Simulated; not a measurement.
# C₆H₅Li: one molecule under many settings, part 2 of 2

Gaussian basis; the settings change from run to run. The steps go on from the part before.

### 5 RPBE/STO-3G

Set apart from the defaults: atoms shaken by 0.08 Å.

in.yaml

```yaml
crystal:
  periodic: [false, false, false]
  atoms:
    - {symbol: Li, position_ang: [-0.169441, -3.412062, -0.404667]}
    - {symbol: C, position_ang: [0.044058, -1.195438, -0.098869]}
    - {symbol: C, position_ang: [-0.826483, -0.695451, 1.075818]}
    - {symbol: C, position_ang: [-0.922034, 0.632999, 0.974250]}
    - {symbol: C, position_ang: [0.020482, 1.455514, 0.168202]}
    - {symbol: C, position_ang: [0.813143, 0.782266, -0.931009]}
    - {symbol: C, position_ang: [0.792461, -0.549378, -1.059681]}
    - {symbol: H, position_ang: [-1.339329, -1.318703, 1.496630]}
    - {symbol: H, position_ang: [-1.370328, 1.062161, 1.894568]}
    - {symbol: H, position_ang: [0.064569, 2.405894, 0.363351]}
    - {symbol: H, position_ang: [1.394344, 1.500919, -1.461404]}
    - {symbol: H, position_ang: [1.318370, -0.934262, -1.888165]}
basis:
  gaussian: {orbitals: STO-3G}
hamiltonian: {xc: {name: RPBE}}
output: {forces: true}
```

Command:

```
> dft run in.yaml --threads 2 --pin off --events-out ev --progress --plain --max-ram 32768MiB --backend cpu
```

What it wrote (excerpt; [...] marks lines left out):

```text
Functional definition: RPBE
  name "RPBE"
  cite "Hammer, Hansen & Nørskov, Phys. Rev. B 59, 7413 (1999) doi:10.1103/PhysRevB.59.7413"
  cite "Perdew, Burke & Ernzerhof, Phys. Rev. Lett. 77, 3865 (1996) doi:10.1103/PhysRevLett.77.3865"
[...]
558 factors; integrals over basis functions are off by at most 3.5e-4 eV
[...]
mean field -6424.43027773 eV, -236.0934580713 hartree, gradient 2.3e-5 eV, S^2 0.000000; 0 other end points of the search recorded, 0 dependent functions left out
[...]
reference -6424.43032011 eV, -236.0934596288 hartree; 22, 22 occupied and 18, 18 virtual orbitals, 558 factors
Total energy: -6424.43032011 eV, -236.0934596288 hartree
Atom 0 at    -0.169441    -3.412062    -0.404667 Å, force     0.159318     0.965693     0.190800 eV/Å
Atom 1 at     0.044058    -1.195438    -0.098869 Å, force    -2.750841    -5.838486     2.832212 eV/Å
Atom 2 at    -0.826483    -0.695451     1.075818 Å, force    10.137861     4.821515   -11.858352 eV/Å
Atom 3 at    -0.922034     0.632999     0.974250 Å, force     1.852957     5.166335     1.752453 eV/Å
Atom 4 at     0.020482     1.455514     0.168202 Å, force    -0.752191   -10.453274    -2.760640 eV/Å
Atom 5 at     0.813143     0.782266    -0.931009 Å, force    -2.641984     7.024014     4.720070 eV/Å
Atom 6 at     0.792461    -0.549378    -1.059681 Å, force    -0.843162    -0.802914     0.741422 eV/Å
Atom 7 at    -1.339329    -1.318703     1.496630 Å, force    -7.182907    -8.586647     6.652161 eV/Å
Atom 8 at    -1.370328     1.062161     1.894568 Å, force    -0.649400     1.115586    -0.513369 eV/Å
Atom 9 at     0.064569     2.405894     0.363351 Å, force     0.443348     7.544335     1.090586 eV/Å
Atom 10 at     1.394344     1.500919    -1.461404 Å, force     1.235350     0.733302    -1.425254 eV/Å
Atom 11 at     1.318370    -0.934262    -1.888165 Å, force     0.991651    -1.689458    -1.422090 eV/Å
Dipole moment:    -0.075844    -0.645746    -0.134427 e Å
```

It took 1.9 s on 2 threads, shared host.

Largest force 16.329 eV/Å, dipole 3.19 D.

### 6 B97M-V/aug-pcseg-2

Set apart from the defaults: high accuracy.

in.yaml

```yaml
crystal:
  periodic: [false, false, false]
  atoms:
    - {symbol: Li, position_ang: [-0.095374, -3.322622, -0.357978]}
    - {symbol: C, position_ang: [-0.035783, -1.377786, -0.146261]}
    - {symbol: C, position_ang: [-0.760791, -0.695363, 0.846840]}
    - {symbol: C, position_ang: [-0.727158, 0.685433, 1.007598]}
    - {symbol: C, position_ang: [0.051447, 1.461624, 0.162130]}
    - {symbol: C, position_ang: [0.787054, 0.839087, -0.835283]}
    - {symbol: C, position_ang: [0.735830, -0.543497, -0.974617]}
    - {symbol: H, position_ang: [-1.389762, -1.255091, 1.539781]}
    - {symbol: H, position_ang: [-1.309024, 1.158435, 1.793631]}
    - {symbol: H, position_ang: [0.084590, 2.539754, 0.279250]}
    - {symbol: H, position_ang: [1.401665, 1.433490, -1.505419]}
    - {symbol: H, position_ang: [1.334307, -0.978664, -1.775572]}
basis:
  gaussian: {orbitals: aug-pcseg-2}
hamiltonian: {xc: {name: B97M-V}}
accuracy: high
```

Command:

```
> dft run in.yaml --threads 2 --pin off --events-out ev --progress --plain --max-ram 32768MiB --backend cuda --devices 0, --max-vram 18GiB
```

What it wrote (excerpt; [...] marks lines left out):

```text
Functional definition: B97M-V
  name "B97M-V"
  cite "Mardirossian & Head-Gordon, J. Chem. Phys. 142, 074111 (2015) doi:10.1063/1.4907719"
  cite "Becke, J. Chem. Phys. 107, 8554 (1997) doi:10.1063/1.475007"
  cite "Vydrov & Van Voorhis, J. Chem. Phys. 133, 244103 (2010) doi:10.1063/1.3521275"
  # Of w^i u^j: cxij and so on, Table III.
[...]
  gx(w, u) = cx00 + cx01*u + cx02*u^2 + (cx10 + cx11*u)*w
  gss(w, u) = css00 + css02*u^2 + css10*w + (css32*w^3 + css42*w^4)*u^2
  gos(w, u) = cos00 + cos01*u + cos03*u^3 + cos10*w + cos32*w^3*u^2
[...]
      + integral(e_c_pw_mod_opposite_spin*gos(b97_w_opposite, b97_u_opposite)) + vv10(b, c)
6173 factors; integrals over basis functions are off by at most 3.0e-9 eV
[...]
mean field -6510.22726038 eV, -239.2464390283 hartree, gradient 1.6e-8 eV, S^2 0.000000; 0 other end points of the search recorded, 3 dependent functions left out
reference -6510.22727644 eV, -239.2464396186 hartree; 22, 22 occupied and 390, 390 virtual orbitals, 6173 factors
Total energy: -6510.22727644 eV, -239.2464396186 hartree
```

Run time: 20 s. Hardware: 1 × H100 (card shared with other runs) with 2 threads, shared host; peak host memory 1.8 GiB.

### 7 PBE/cc-pVTZ

Set apart from the defaults: a grid of angular degree 11.

in.yaml: that of step 6 with these lines changed.

```diff
@@ -16,4 +16,3 @@
 basis:
-  gaussian: {orbitals: aug-pcseg-2}
-hamiltonian: {xc: {name: B97M-V}}
-accuracy: high
+  gaussian: {orbitals: cc-pVTZ, final_grid: {core_spheres: 5, valence_spheres: 4, degree: 11}}
+hamiltonian: {xc: {name: PBE}}
```

Command:

```
> dft run in.yaml --threads 2 --pin off --events-out ev --progress --plain --max-ram 32768MiB --backend cpu
```

What it wrote:

```text
Functional definition: PBE
  name "PBE"
  cite "Perdew, Burke & Ernzerhof, Phys. Rev. Lett. 77, 3865 (1996) doi:10.1103/PhysRevLett.77.3865"
  parent pbe
  parameter kappa = 0.804
  parameter beta = 0.06672455060314922
  exchange = pbe_x(kappa = kappa, mu = beta*pi^2/3)
  correlation = pbe_c(beta = beta)
1412 factors; their error is unknown
mean field evaluation 1: about -6483.1378 eV, gradient 8.0e1 eV
mean field evaluation 2: about -6310.2524 eV, gradient 2.1e2 eV
mean field evaluation 4: about -6499.4920 eV, gradient 1.8e1 eV
mean field evaluation 8: about -6500.2948 eV, gradient 1.7e-1 eV
mean field -6500.24997756 eV, -238.8797806475 hartree, gradient 9.1e-6 eV, S^2 0.000000; 0 other end points of the search recorded, 0 dependent functions left out
reference -6500.25005108 eV, -238.8797833494 hartree; 22, 22 occupied and 258, 258 virtual orbitals, 1412 factors
Total energy: -6500.25005108 eV, -238.8797833494 hartree
```

Run time: 8 s. Hardware: 2 threads, shared host; peak memory 0.84 GiB.

### 8 B2GP-PLYP/6-31G

in.yaml: that of step 7 with these lines changed.

```diff
@@ -16,3 +16,3 @@
 basis:
-  gaussian: {orbitals: cc-pVTZ, final_grid: {core_spheres: 5, valence_spheres: 4, degree: 11}}
-hamiltonian: {xc: {name: PBE}}
+  gaussian: {orbitals: 6-31G}
+hamiltonian: {xc: {name: B2GP-PLYP}}
```

The command is unchanged.

What it wrote (excerpt; [...] marks lines left out):

```text
Functional definition: B2GP-PLYP
  name "B2GP-PLYP"
  cite "Karton, Tarnopolsky, Lamère, Schatz & Martin, J. Phys. Chem. A 112, 12868 (2008) doi:10.1021/jp801805p"
  cite "Becke, Phys. Rev. A 38, 3098 (1988) doi:10.1103/PhysRevA.38.3098"
  cite "Lee, Yang & Parr, Phys. Rev. B 37, 785 (1988) doi:10.1103/PhysRevB.37.785"
[...]
1048 factors; integrals over basis functions are off by at most 2.0e-4 eV
[...]
mean field -6486.99596904 eV, -238.3927048186 hartree, gradient 7.7e-6 eV, S^2 0.000000; 0 other end points of the search recorded, 0 dependent functions left out
6 core orbitals not correlated: weight in the atoms' cores, before any rotation towards them, 1.000 or more for the frozen orbitals, at most 0.000 for the correlated occupied ones
reference -6486.99609570 eV, -238.3927094729 hartree; 16, 16 occupied and 51, 51 virtual orbitals, 1048 factors
second order -16.93407520 eV of doubles, -0.00000000 eV of singles
Total energy: -6493.09236277 eV, -238.6167431556 hartree
```

It took 4.1 s on 2 threads, shared host.

### 9 PBE-QIDH/cc-pVTZ

in.yaml: that of step 8 with these lines changed.

```diff
@@ -16,3 +16,4 @@
 basis:
-  gaussian: {orbitals: 6-31G}
-hamiltonian: {xc: {name: B2GP-PLYP}}
+  gaussian: {orbitals: cc-pVTZ}
+hamiltonian: {xc: {name: PBE-QIDH}}
+output: {forces: true}
```

Same command.

What it wrote (excerpt; [...] marks lines left out):

```text
Functional definition: PBE-QIDH
  name "PBE-QIDH"
  cite "Brémond, Sancho-García, Pérez-Jiménez & Adamo, J. Chem. Phys. 141, 031101 (2014) doi:10.1063/1.4890314"
  cite "Perdew, Burke & Ernzerhof, Phys. Rev. Lett. 77, 3865 (1996) doi:10.1103/PhysRevLett.77.3865"
[...]
1607 factors; integrals over basis functions are off by at most 1.0e-3 eV
[...]
mean field -6489.94820514 eV, -238.5011974941 hartree, gradient 5.8e-6 eV, S^2 0.000000; 0 other end points of the search recorded, 0 dependent functions left out
6 core orbitals not correlated: weight in the atoms' cores, before any rotation towards them, 1.000 or more for the frozen orbitals, at most 0.000 for the correlated occupied ones
reference -6489.94822501 eV, -238.5011982242 hartree; 16, 16 occupied and 258, 258 virtual orbitals, 1607 factors
second order -29.93765911 eV of doubles, -0.00000000 eV of singles
[...]
Atom 2 at    -0.760791    -0.695363     0.846840 Å, force    -0.040212    -0.010134     0.047991 eV/Å
Atom 3 at    -0.727158     0.685433     1.007598 Å, force    -0.044292     0.045848     0.061501 eV/Å
Atom 4 at     0.051447     1.461624     0.162130 Å, force     0.001617     0.057988     0.006201 eV/Å
Atom 5 at     0.787054     0.839087    -0.835283 Å, force     0.047613     0.055136    -0.050216 eV/Å
Atom 6 at     0.735830    -0.543497    -0.974617 Å, force     0.039685    -0.001948    -0.049490 eV/Å
Atom 7 at    -1.389762    -1.255091     1.539781 Å, force     0.105616     0.094871    -0.116478 eV/Å
Atom 8 at    -1.309024     1.158435     1.793631 Å, force     0.098838    -0.078798    -0.133101 eV/Å
Atom 9 at     0.084590     2.539754     0.279250 Å, force    -0.005729    -0.182845    -0.019927 eV/Å
Atom 10 at     1.401665     1.433490    -1.505419 Å, force    -0.104111    -0.099374     0.113863 eV/Å
Atom 11 at     1.334307    -0.978664    -1.775572 Å, force    -0.100619     0.073894     0.134613 eV/Å
Dipole moment:    -0.042405    -1.383889    -0.150663 e Å
```

It took 46 s on 2 threads, shared host; peak memory 1 GiB.

Largest force 0.184 eV/Å, dipole 6.69 D.

### 10 The runs in one table

```tsv
level	charge	multiplicity	geometry	functions	energy (eV)	time
B3LYP/6-31G*	1	2	shaken	115	-6492.030	9.5 s
wB97M-V/STO-3G	0	3	shaken	40	-6402.216	62 s
PBEsol/def2-SVPD	1	2	relaxed	172	-6458.036	23 s
RPBE/STO-3G	0	1	shaken	40	-6424.430	1.9 s
B97M-V/aug-pcseg-2	0	1	relaxed	415	-6510.227	20 s
PBE/cc-pVTZ	0	1	relaxed	280	-6500.250	8 s
B2GP-PLYP/6-31G	0	1	relaxed	73	-6493.092	4.1 s
PBE-QIDH/cc-pVTZ	0	1	relaxed	280	-6499.927	46 s
```

### 11 Outcome

This closing draws on all 2 parts.

```
                                         quantity                 value
                                             runs                     8
                                         quickest    RPBE/STO-3G, 1.9 s
                                          slowest  wB97M-V/STO-3G, 62 s
spread of total energies, same state and geometry               17.1 eV
```

**Reading.** wB97M-V/STO-3G took 33 times as long as RPBE/STO-3G. The jobs differ in tasks and options as well as level. Total energies at one charge and spin differ by 17 eV between levels, so only differences within one level mean anything. At the PBE0-D4/def2-TZVP geometry and in the same state, runs without warnings or point charges leave forces up to 0.18 eV/Å (PBE-QIDH/cc-pVTZ), against 16.3 eV/Å where the atoms were moved.

Hardware used for the timed runs behind this: 2 threads (processor not recorded), plus one NVIDIA H100 GPU for one of the runs. Some GPUs were shared, and the program was a development build.
